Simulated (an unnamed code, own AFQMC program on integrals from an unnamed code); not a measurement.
# GeH− (singlet): quantum Monte Carlo beside coupled cluster, aug-cc-pVTZ

Aim: compute GeH− (singlet) with auxiliary-field quantum Monte Carlo on the same integrals as coupled cluster, and set the energies side by side.

The runs use the unnamed code, Gaussian basis, and an in-house AFQMC program on its integrals; all values are calculated; aug-cc-pVTZ, frozen cores.

Plan: PBE (unrestricted); r2SCAN (unrestricted); PBE0 (unrestricted); B3LYP (unrestricted); wB97M-V (unrestricted); B2PLYP (unrestricted); CCSD(T) on RHF; CCSDT(Q) on RHF; Phaseless AFQMC, CISD trial on RHF; Phaseless AFQMC, single-determinant trial on RHF; Free-projection AFQMC, CISD trial on RHF; UHF; CCSD(T) on UHF; CCSDT(Q) on UHF; Phaseless AFQMC, CISD trial on UHF; Phaseless AFQMC, single-determinant trial on UHF.

1 further run of the same task is left out (it didn't finish).

## 1. The system

The geometry is a PBE0/def2-TZVPD stationary point (not a proven minimum). No spin-orbit coupling is included. The filled d shell of Ge may be among the frozen orbitals whatever the setting's name suggests; the logs give the count.

2 atoms, charge -1, spin multiplicity 1.

Atoms are counted from 1 here; the program's logs count them from 0.

Bond lengths: Ge1–H2 1.633 Å.

## 2. PBE (unrestricted)

in.yaml reads:

```yaml
crystal:
  periodic: [false, false, false]
  atoms:
    - {symbol: Ge, position_ang: [0.000000, 0.000000, 0.000000]}
    - {symbol: H, position_ang: [0.000000, 0.000000, 1.633171]}
basis:
  gaussian: {orbitals: aug-cc-pVTZ}
total_charge: -1
magnetization: {spin_polarized: true, initial_magnetization: 0}
hamiltonian: {xc: {name: PBE}}
output: {orbitals: {seedname: orbitals}}
```

Command:

```
$ dft run in.yaml --threads 1 --pin off --events-out ev --progress --plain --max-ram 1843MiB
```

The program printed:

```text
Functional definition: PBE
  name "PBE"
  cite "Perdew, Burke & Ernzerhof, Phys. Rev. Lett. 77, 3865 (1996) doi:10.1103/PhysRevLett.77.3865"
  parent pbe
  parameter kappa = 0.804
  parameter beta = 0.06672455060314922
  exchange = pbe_x(kappa = kappa, mu = beta*pi^2/3)
  correlation = pbe_c(beta = beta)
499 factors; their error is unknown
mean field evaluation 1: about -56523.8194 eV, gradient 2.2e1 eV
mean field evaluation 2: about -56521.2117 eV, gradient 3.2e1 eV
mean field evaluation 4: about -56525.0436 eV, gradient 4.6e0 eV
mean field evaluation 8: about -56525.1702 eV, gradient 3.0e0 eV
mean field evaluation 16: about -56525.2600 eV, gradient 6.8e-6 eV
mean field evaluation 32: about -56525.2600 eV, gradient 1.0e-3 eV
mean field evaluation 64: about -56524.1982 eV, gradient 8.9e-2 eV
mean field evaluation 96: about -56524.1982 eV, gradient 7.8e-2 eV
mean field evaluation 128: about -56524.1906 eV, gradient 5.8e-1 eV
mean field -56525.90007083 eV, -2077.2885129720 hartree, gradient 2.6e-5 eV, S^2 1.006149; 9 other end points of the search recorded, 0 dependent functions left out
reference -56525.90010305 eV, -2077.2885141560 hartree; 17, 17 occupied and 65, 65 virtual orbitals, 499 factors
Total energy: -56525.90010305 eV, -2077.2885141560 hartree
```

Run time: 13 s. Hardware: 1 thread of Arm Neoverse V1, shared host.

From the report: ⟨S²⟩ of the determinant 1.006 (pure singlet: 0.00). The determinant is far from a pure spin state, so its energy mixes those of several spin states (harmless only where they are near-degenerate, as at dissociation).

## 3. r2SCAN (unrestricted)

in.yaml, as its differences from that of step 2:

```diff
@@ -9,3 +9,2 @@
 magnetization: {spin_polarized: true, initial_magnetization: 0}
-hamiltonian: {xc: {name: PBE}}
-output: {orbitals: {seedname: orbitals}}
+hamiltonian: {xc: {name: r2SCAN}}
```

The command is unchanged.

The program printed, shortened:

```text
Functional definition: r2SCAN
  name "r2SCAN"
  cite "Furness, Kaplan, Ning, Perdew & Sun, J. Phys. Chem. Lett. 11, 8208 (2020) doi:10.1021/acs.jpclett.0c02405"
  cite "Furness, Kaplan, Ning, Perdew & Sun, J. Phys. Chem. Lett. 11, 9248 (2020) doi:10.1021/acs.jpclett.0c03077"
  parent r2scan
[...]
499 factors; their error is unknown
[...]
mean field -56534.27964450 eV, -2077.5964566241 hartree, gradient 2.0e-5 eV, S^2 1.014552; 9 other end points of the search recorded, 0 dependent functions left out
reference -56534.27970518 eV, -2077.5964588544 hartree; 17, 17 occupied and 65, 65 virtual orbitals, 499 factors
Total energy: -56534.27970518 eV, -2077.5964588544 hartree
```

It took 22 s on 1 thread of Arm Neoverse V1, shared host.

From the report: ⟨S²⟩ of the determinant 1.015 (pure singlet: 0.00). The determinant is far from a pure spin state, so its energy mixes those of several spin states (harmless only where they are near-degenerate, as at dissociation).

## 4. PBE0 (unrestricted)

in.yaml, as its differences from that of step 3:

```diff
@@ -9,2 +9,3 @@
 magnetization: {spin_polarized: true, initial_magnetization: 0}
-hamiltonian: {xc: {name: r2SCAN}}
+hamiltonian: {xc: {name: PBE0}}
+output: {orbitals: {seedname: orbitals}}
```

The command is unchanged.

The program printed:

```text
Functional definition: PBE0
  name "PBE0"
  cite "Adamo & Barone, J. Chem. Phys. 110, 6158 (1999) doi:10.1063/1.478522"
  cite "Perdew, Burke & Ernzerhof, Phys. Rev. Lett. 77, 3865 (1996) doi:10.1103/PhysRevLett.77.3865"
  parent pbe
  parameter a = 0.25
  parameter kappa = 0.804
  parameter beta = 0.06672455060314922
  exchange = (1 - a)*pbe_x(kappa = kappa, mu = beta*pi^2/3) + a*exact_x
  correlation = pbe_c(beta = beta)
565 factors; their error is unknown
mean field evaluation 1: about -56525.4139 eV, gradient 1.6e1 eV
mean field evaluation 2: about -56525.1761 eV, gradient 1.9e1 eV
mean field evaluation 4: about -56526.3791 eV, gradient 2.8e-1 eV
mean field evaluation 8: about -56526.6311 eV, gradient 1.3e-2 eV
mean field evaluation 16: about -56527.1942 eV, gradient 9.4e-1 eV
mean field evaluation 32: about -56526.6311 eV, gradient 3.0e-5 eV
mean field -56527.32948389 eV, -2077.3410429328 hartree, gradient 1.5e-5 eV, S^2 1.009854; 4 other end points of the search recorded, 0 dependent functions left out
reference -56527.32951015 eV, -2077.3410438978 hartree; 17, 17 occupied and 65, 65 virtual orbitals, 565 factors
Total energy: -56527.32951015 eV, -2077.3410438978 hartree
```

Wall time 6.5 s (1 thread of Arm Neoverse V1, shared host).

From the report: ⟨S²⟩ of the determinant 1.010 (pure singlet: 0.00). The determinant is far from a pure spin state, so its energy mixes those of several spin states (harmless only where they are near-degenerate, as at dissociation).

## 5. B3LYP (unrestricted)

in.yaml, as its differences from that of step 4:

```diff
@@ -9,3 +9,2 @@
 magnetization: {spin_polarized: true, initial_magnetization: 0}
-hamiltonian: {xc: {name: PBE0}}
-output: {orbitals: {seedname: orbitals}}
+hamiltonian: {xc: {name: B3LYP}}
```

Launched as before.

The program printed, shortened:

```text
Functional definition: B3LYP
  name "B3LYP"
  cite "Stephens, Devlin, Chabalowski & Frisch, J. Phys. Chem. 98, 11623 (1994) doi:10.1021/j100096a001"
  cite "Becke, Phys. Rev. A 38, 3098 (1988) doi:10.1103/PhysRevA.38.3098"
  cite "Lee, Yang & Parr, Phys. Rev. B 37, 785 (1988) doi:10.1103/PhysRevB.37.785"
  cite "Vosko, Wilk & Nusair, Can. J. Phys. 58, 1200 (1980) doi:10.1139/p80-159"
[...]
556 factors; their error is unknown
[...]
mean field -56535.97206768 eV, -2077.6586520289 hartree, gradient 2.4e-5 eV, S^2 1.005976; 8 other end points of the search recorded, 0 dependent functions left out
reference -56535.97222280 eV, -2077.6586577294 hartree; 17, 17 occupied and 65, 65 virtual orbitals, 556 factors
Total energy: -56535.97222280 eV, -2077.6586577294 hartree
```

Wall time 13 s (1 thread of Arm Neoverse V1, shared host).

From the report: ⟨S²⟩ of the determinant 1.006 (pure singlet: 0.00). The determinant is far from a pure spin state, so its energy mixes those of several spin states (harmless only where they are near-degenerate, as at dissociation).

## 6. wB97M-V (unrestricted)

in.yaml, as its differences from that of step 5:

```diff
@@ -9,2 +9,3 @@
 magnetization: {spin_polarized: true, initial_magnetization: 0}
-hamiltonian: {xc: {name: B3LYP}}
+hamiltonian: {xc: {name: wB97M-V}}
+output: {orbitals: {seedname: orbitals}}
```

The command is unchanged.

The program printed, shortened:

```text
Functional definition: wB97M-V
  name "wB97M-V"
  cite "Mardirossian & Head-Gordon, J. Chem. Phys. 144, 214110 (2016) doi:10.1063/1.4952647"
  cite "Becke, J. Chem. Phys. 107, 8554 (1997) doi:10.1063/1.475007"
  cite "Vydrov & Van Voorhis, J. Chem. Phys. 133, 244103 (2010) doi:10.1063/1.3521275"
  # Of w^i u^j: cxij and so on, Table III.
[...]
  gx(w, u) = 1 - cx + cx01*u + cx10*w
  gss(w, u) = css00 + css04*u^4 + css10*w + css20*w^2 + css43*w^4*u^3
  gos(w, u) = cos00 + cos10*w + (cos20 + cos21*u)*w^2 + (cos60 + cos61*u)*w^6
[...]
      + integral(e_c_pw_mod_opposite_spin*gos(b97_w_opposite, b97_u_opposite)) + vv10(b, c)
536 factors; their error is unknown
159 factors; integrals over basis functions are off by at most 1.2e-4 eV
[...]
mean field -56531.19376399 eV, -2077.4830526072 hartree, gradient 1.6e-5 eV, S^2 1.005874; 4 other end points of the search recorded, 0 dependent functions left out
reference -56531.19379005 eV, -2077.4830535649 hartree; 17, 17 occupied and 65, 65 virtual orbitals, 536 factors
Total energy: -56531.19379005 eV, -2077.4830535649 hartree
```

Wall time 18 s (1 thread of Arm Neoverse V1, shared host).

From the report: ⟨S²⟩ of the determinant 1.006 (pure singlet: 0.00). The determinant is far from a pure spin state, so its energy mixes those of several spin states (harmless only where they are near-degenerate, as at dissociation).

## 7. B2PLYP (unrestricted)

in.yaml, as its differences from that of step 6:

```diff
@@ -9,3 +9,3 @@
 magnetization: {spin_polarized: true, initial_magnetization: 0}
-hamiltonian: {xc: {name: wB97M-V}}
-output: {orbitals: {seedname: orbitals}}
+hamiltonian: {xc: {name: B2PLYP}}
+correlation: {electrons: outside_noble_gas}
```

The command is unchanged.

The program printed, shortened:

```text
Functional definition: B2PLYP
  name "B2PLYP"
  cite "Grimme, J. Chem. Phys. 124, 034108 (2006) doi:10.1063/1.2148954"
  cite "Becke, Phys. Rev. A 38, 3098 (1988) doi:10.1103/PhysRevA.38.3098"
  cite "Lee, Yang & Parr, Phys. Rev. B 37, 785 (1988) doi:10.1103/PhysRevB.37.785"
[...]
502 factors; integrals over basis functions are off by at most 1.6e-3 eV
[...]
mean field -56522.34865151 eV, -2077.1580007192 hartree, gradient 2.1e-6 eV, S^2 1.013136; 5 other end points of the search recorded, 0 dependent functions left out
14 core orbitals not correlated: weight in the atoms' cores, before any rotation towards them, 1.000 or more for the frozen orbitals, at most 0.000 for the correlated occupied ones
reference -56522.34875191 eV, -2077.1580044085 hartree; 3, 3 occupied and 65, 65 virtual orbitals, 502 factors
second order -3.20992409 eV of doubles, -0.00000000 eV of singles
Total energy: -56523.21543141 eV, -2077.1898542928 hartree
```

Run time: 7 s. Hardware: 1 thread of Arm Neoverse V1, shared host.

From the report: ⟨S²⟩ of the determinant 1.013 (pure singlet: 0.00). The determinant is far from a pure spin state, so its energy mixes those of several spin states (harmless only where they are near-degenerate, as at dissociation).

## 8. CCSD(T) on RHF

in.yaml reads:

```yaml
crystal:
  periodic: [false, false, false]
  atoms:
    - {symbol: Ge, position_ang: [0.000000, 0.000000, 0.000000]}
    - {symbol: H, position_ang: [0.000000, 0.000000, 1.633171]}
basis:
  gaussian: {orbitals: aug-cc-pVTZ}
total_charge: -1
magnetization: {spin_polarized: false}
correlation: {method: ccsd_t, electrons: outside_noble_gas, hamiltonian_folder: ham}
```

The command is unchanged.

The program printed, shortened:

```text
Functional definition: HF
  name "HF"
  cite "Fock, Z. Phys. 61, 126 (1930) doi:10.1007/BF01340294"
  parent pbe
[...]
502 factors; integrals over basis functions are off by at most 1.6e-3 eV
[...]
mean field -56488.51432930 eV, -2075.9146123115 hartree, gradient 1.3e-6 eV, S^2 0.000000; 6 other end points of the search recorded, 0 dependent functions left out; unrestricted orbitals would lower it
[...]
determinant -56488.51432930 eV, -2075.9146123115 hartree, with singles and doubles -56492.16822842 eV, -2076.0488906275 hartree
determinant -56480.62360854 eV, -2075.6246336721 hartree, with singles and doubles -56484.84628196 eV, -2075.7798140583 hartree
unrestricted determinant -56489.51653709 eV, -2075.9514427686 hartree, S^2 1.0341
14 core orbitals not correlated: weight in the atoms' cores, before any rotation towards them, 1.000 or more for the frozen orbitals, at most 0.000 for the correlated occupied ones
reference -56488.51432930 eV, -2075.9146123115 hartree; 3, 3 occupied and 65, 65 virtual orbitals, 502 factors
second order -2.92193193 eV of doubles, -0.00000000 eV of singles
cycle   1  -3.56010988 eV  change   -1.4e-1 eV  update   2.2e-2
[...]
cycle  11  -3.56967157 eV  change   -7.6e-7 eV  update   6.5e-6
perturbative correction -0.17580028 eV, -0.0064605412 hartree
Total energy: -56492.25980115 eV, -2076.0522558634 hartree
```

Wall time 3.6 s (1 thread of Arm Neoverse V1, shared host).

From the report: correlation -3.7455 eV; T1 0.016; largest double amplitude 0.12.

This run also writes the integrals to the folder ham.

## 9. CCSDT(Q) on RHF

in.yaml, as its differences from that of step 8:

```diff
@@ -9,2 +9,2 @@
 magnetization: {spin_polarized: false}
-correlation: {method: ccsd_t, electrons: outside_noble_gas, hamiltonian_folder: ham}
+correlation: {method: ccsdt_q, electrons: outside_noble_gas}
```

Same command.

The program printed, shortened:

```text
Functional definition: HF
  name "HF"
  cite "Fock, Z. Phys. 61, 126 (1930) doi:10.1007/BF01340294"
  parent pbe
[...]
865 factors; integrals over basis functions are off by at most 1.6e-7 eV
[...]
mean field -56488.51433446 eV, -2075.9146125010 hartree, gradient 3.6e-6 eV, S^2 0.000000; 6 other end points of the search recorded, 0 dependent functions left out; unrestricted orbitals would lower it
determinant -56488.51433446 eV, -2075.9146125010 hartree, with singles and doubles -56492.16824866 eV, -2076.0488913713 hartree
determinant -56480.62361232 eV, -2075.6246338110 hartree, with singles and doubles -56484.84630020 eV, -2075.7798147282 hartree
unrestricted determinant -56489.51654230 eV, -2075.9514429598 hartree, S^2 1.0341
14 core orbitals not correlated: weight in the atoms' cores, before any rotation towards them, 1.000 or more for the frozen orbitals, at most 0.000 for the correlated occupied ones
reference -56488.51433446 eV, -2075.9146125010 hartree; 3, 3 occupied and 65, 65 virtual orbitals, 865 factors
second order -2.92195017 eV of doubles, -0.00000000 eV of singles
cycle   1  -3.33742266 eV  change   -4.2e-1 eV  update   7.8e-2
[...]
cycle  22  -3.88234197 eV  change   -5.0e-7 eV  update   4.3e-7
perturbative correction -0.04844305 eV, -0.0017802492 hartree
Total energy: -56492.44511947 eV, -2076.0590661861 hartree
```

Run time: 21 s. Hardware: 1 thread of Arm Neoverse V1, shared host; peak memory 0.37 GiB.

From the report: correlation -3.9308 eV; T1 0.021; largest double amplitude 0.47.

## 10. Phaseless AFQMC, CISD trial on RHF

It reads the integrals that the CCSD(T) run on this determinant wrote.

Command:

```
$ afqmc ham --method phaseless --trial cisd --walkers 60 --populations 1 --least-time 40 --time-step 0.005 --steps-per-block 50 --equilibration-blocks 28 --max-blocks 300 --target-error 0.00029 --factor-cut 1e-05 --seed 3331 --release-times 0.24,0.51,0.99,1.62,2.4 --release-step 0.03 --release-every 4 --taylor-order 6
```

The program printed:

```text
orbitals 68  electrons 3 3  factors 451 of 502
reference energy -2075.91461231 Eh
CCSD correlation -0.13118298 Eh in 13 cycles, weight of the determinant in the CISD state 0.8534
energy of the start -2076.045795 Eh
 block  time / (1/Eh)  mean weight  energy / Eh
     1     0.250  1.0008  -2076.044968
     2     0.500  1.0010  -2076.045268
     3     0.750  1.0008  -2076.046729
     4     1.000  0.9986  -2076.047989
     5     1.250  0.9996  -2076.049235
     6     1.500  1.0006  -2076.049945
     7     1.750  0.9996  -2076.051433
     8     2.000  1.0015  -2076.051248
     9     2.250  1.0008  -2076.051071
    10     2.500  1.0011  -2076.052127
    17     4.250  1.0007  -2076.052437
    25     6.250  1.0006  -2076.053187
    33     8.250  0.9992  -2076.050937
    41    10.250  0.9998  -2076.048947
    49    12.250  1.0005  -2076.050699
    57    14.250  1.0002  -2076.052527
    65    16.250  1.0011  -2076.053606
    73    18.250  0.9991  -2076.052566
    81    20.250  1.0004  -2076.057254
    89    22.250  0.9991  -2076.051989
    97    24.250  0.9954  -2076.053035
   105    26.250  1.0001  -2076.047846
   113    28.250  0.9993  -2076.061112
   121    30.250  1.0007  -2076.051829
   129    32.250  0.9962  -2076.061816
   137    34.250  0.9989  -2076.057593
   145    36.250  0.9982  -2076.054277
   153    38.250  1.0015  -2076.060410
   161    40.250  0.9983  -2076.060224
   169    42.250  0.9999  -2076.057861
   177    44.250  0.9981  -2076.053273
   185    46.250  1.0013  -2076.050863
   193    48.250  1.0009  -2076.059977
   201    50.250  0.9993  -2076.066052
   209    52.250  1.0008  -2076.060971
   217    54.250  0.9987  -2076.053022
   225    56.250  0.9954  -2076.060990
   233    58.250  0.9991  -2076.051128
   241    60.250  1.0010  -2076.053118
   249    62.250  1.0003  -2076.056501
   257    64.250  1.0010  -2076.049657
   265    66.250  0.9992  -2076.056915
   273    68.250  1.0008  -2076.054200
   281    70.250  1.0015  -2076.059138
   289    72.250  1.0020  -2076.056666
   297    74.250  0.9999  -2076.055073
   305    76.250  0.9979  -2076.050695
   313    78.250  0.9992  -2076.057216
   321    80.250  1.0033  -2076.055868
blocks merged  error / Eh  count
     1  0.000228  300
     2  0.000284  150
     4  0.000342  75
     8  0.000417  37
    16  0.000465  18
    32  0.000512  9
released: time / (1/Eh)  energy / Eh  error  mean overlap
  0.24  -2076.054511  0.000564  0.9989
  0.51  -2076.054649  0.000524  0.9938
  0.99  -2076.054724  0.000602  0.9893
  1.62  -2076.054787  0.000636  0.9965
  2.40  -2076.056510  0.000732  0.9772
energy -2076.054615 +/- 0.000465 Eh
```

Energy -56492.3240 ± 0.0127 eV. Caveats: constraint bias not in the error; error above the target.

## 11. Phaseless AFQMC, single-determinant trial on RHF

It reads the integrals that the CCSD(T) run on this determinant wrote.

Command:

```
$ afqmc ham --method phaseless --trial hf --walkers 120 --populations 1 --least-time 40 --time-step 0.005 --steps-per-block 20 --equilibration-blocks 112 --max-blocks 600 --target-error 0.00087 --factor-cut 1e-05 --seed 5067 --taylor-order 6
```

The program printed:

```text
orbitals 68  electrons 3 3  factors 451 of 502
reference energy -2075.91461231 Eh
CCSD correlation -0.13118298 Eh in 13 cycles, weight of the determinant in the CISD state 0.8534
energy of the start -2075.914612 Eh
 block  time / (1/Eh)  mean weight  energy / Eh
     1     0.100  0.9997  -2075.933594
     2     0.200  1.0002  -2075.947837
     3     0.300  1.0009  -2075.963559
     4     0.400  1.0011  -2075.973114
     5     0.500  1.0005  -2075.982600
     6     0.600  1.0012  -2075.988426
     7     0.700  1.0012  -2075.992841
     8     0.800  1.0008  -2075.999429
     9     0.900  1.0009  -2076.008464
    10     1.000  0.9990  -2076.010532
    18     1.800  0.9995  -2076.040714
    35     3.500  0.9993  -2076.037907
    52     5.200  0.9986  -2076.061385
    69     6.900  1.0008  -2076.043103
    86     8.600  0.9982  -2076.059622
   103    10.300  1.0009  -2076.039191
   120    12.000  1.0013  -2076.040398
   137    13.700  1.0011  -2076.087325
   154    15.400  0.9999  -2076.049787
   171    17.100  1.0006  -2076.043688
   188    18.800  1.0005  -2076.051551
   205    20.500  1.0010  -2076.073051
   222    22.200  1.0009  -2076.046700
   239    23.900  0.9995  -2076.064823
   256    25.600  0.9997  -2076.052700
   273    27.300  1.0004  -2076.049906
   290    29.000  0.9991  -2076.055647
   307    30.700  0.9992  -2076.049224
   324    32.400  0.9998  -2076.042975
   341    34.100  1.0000  -2076.071911
   358    35.800  0.9999  -2076.046270
   375    37.500  0.9999  -2076.049811
   392    39.200  0.9982  -2076.058008
   409    40.900  1.0000  -2076.046602
   426    42.600  1.0008  -2076.056102
   443    44.300  0.9992  -2076.063981
   460    46.000  0.9997  -2076.060732
   477    47.700  1.0003  -2076.030381
   494    49.400  0.9999  -2076.038869
   511    51.100  0.9995  -2076.046834
   528    52.800  0.9999  -2076.032804
   545    54.500  0.9985  -2076.039233
   562    56.200  1.0014  -2076.033467
   579    57.900  1.0001  -2076.066103
   596    59.600  0.9991  -2076.049003
   613    61.300  1.0004  -2076.064005
   630    63.000  1.0008  -2076.063481
   647    64.700  1.0002  -2076.045659
   664    66.400  1.0001  -2076.056008
   681    68.100  1.0007  -2076.033755
   698    69.800  1.0001  -2076.059916
blocks merged  error / Eh  count
     1  0.000466  600
     2  0.000623  300
     4  0.000808  150
     8  0.001050  75
    16  0.001299  37
    32  0.001552  18
    64  0.001955  9
energy -2076.050965 +/- 0.001552 Eh
```

Hardware: 1 thread of Arm Neoverse V1, shared host.

Energy -56492.2247 ± 0.0422 eV. Caveats: constraint bias not in the error; error above the target. The error still grows with block length (0.0353 to 0.0532 eV), so the bar may be too small.

## 12. Free-projection AFQMC, CISD trial on RHF

It reads the integrals that the CCSD(T) run on this determinant wrote.

Command:

```
$ afqmc ham --method free --trial cisd --walkers 60 --time-step 0.03 --max-blocks 80 --target-error 0.00029 --factor-cut 1e-05 --seed 4231 --times 0,0.3,0.6,1.2,1.8,2.4,3.6,4.8,6 --taylor-order 8
```

The program printed:

```text
orbitals 68  electrons 3 3  factors 451 of 502
reference energy -2075.91461231 Eh
CCSD correlation -0.13118298 Eh in 13 cycles, weight of the determinant in the CISD state 0.8534
repeat  energy at the last time / Eh  error
    10  -2076.051401  0.001338
    20  -2076.052269  0.000983
    30  -2076.053312  0.000985
    40  -2076.053804  0.000866
    50  -2076.053513  0.000759
    60  -2076.053769  0.000688
    70  -2076.053775  0.000613
    80  -2076.053762  0.000580
time / (1/Eh)  energy / Eh  error  mean overlap
  0.00  -2076.045717  0.000115  1.1725
  0.30  -2076.049012  0.000153  1.1662
  0.60  -2076.050606  0.000152  1.1723
  1.20  -2076.052137  0.000180  1.1686
  1.80  -2076.053137  0.000237  1.1597
  2.40  -2076.053269  0.000250  1.1655
  3.60  -2076.053746  0.000308  1.1821
  4.80  -2076.053682  0.000354  1.2060
  6.00  -2076.053762  0.000580  1.2207
energy -2076.053762 +/- 0.000580 Eh
```

Hardware: 1 thread of Arm Neoverse V1, shared host.

Energy -56492.3008 ± 0.0158 eV. Caveats: remainder of the start not in the error; error above the target.

(Continued in part 2 of 2.)
